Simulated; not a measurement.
HfB:

```
Hf B
1.0
     0.00000    2.31000    2.31000
     2.31000    0.00000    2.31000
     2.31000    2.31000    0.00000
Hf B
1 1
Direct
  0.50000 0.50000 0.50000
  0.00000 0.00000 0.00000
```

Base run:

* Program: an electronic-structure code
* Functional: r2SCAN
* Potentials or basis: built-in PAW
* Cutoff: 500 eV (not typed: the program's choice for these potentials)
* k mesh: 10 × 10 × 10
* Occupations: fermi-dirac, width 0.05 eV
* Spin: no spin polarisation

Its results: band gap on the k mesh none (metal or under the smearing width); pressure 28.9 GPa.

Problem. The run is repeated on the same cell with these changes: spin from no spin polarisation to spin-orbit coupling, no magnetisation; potential files from those of the base run to others of the same set. What comes out?

Solution. Band gap on the k mesh none (metal or under the smearing width); pressure 27.9 GPa.

Caveats: the PAW data sets come from PBE, with cores solved anew for the run's functional, which leaves a small shift of forces and pressure; the pressure on the cell as given is tens of GPa (some runs); spin-orbit coupling is left out, which moves the levels of the heavy elements (some runs).

Wall times with 2 atoms in the input: r2SCAN band structure, 1.4 s; r2SCAN band structure with spin-orbit coupling, 7.2 s. They ran on 2 threads of AMD EPYC 9R45 (Zen 5). Each time covers all that its run computed. The hosts were shared with other jobs. The program was a development build.
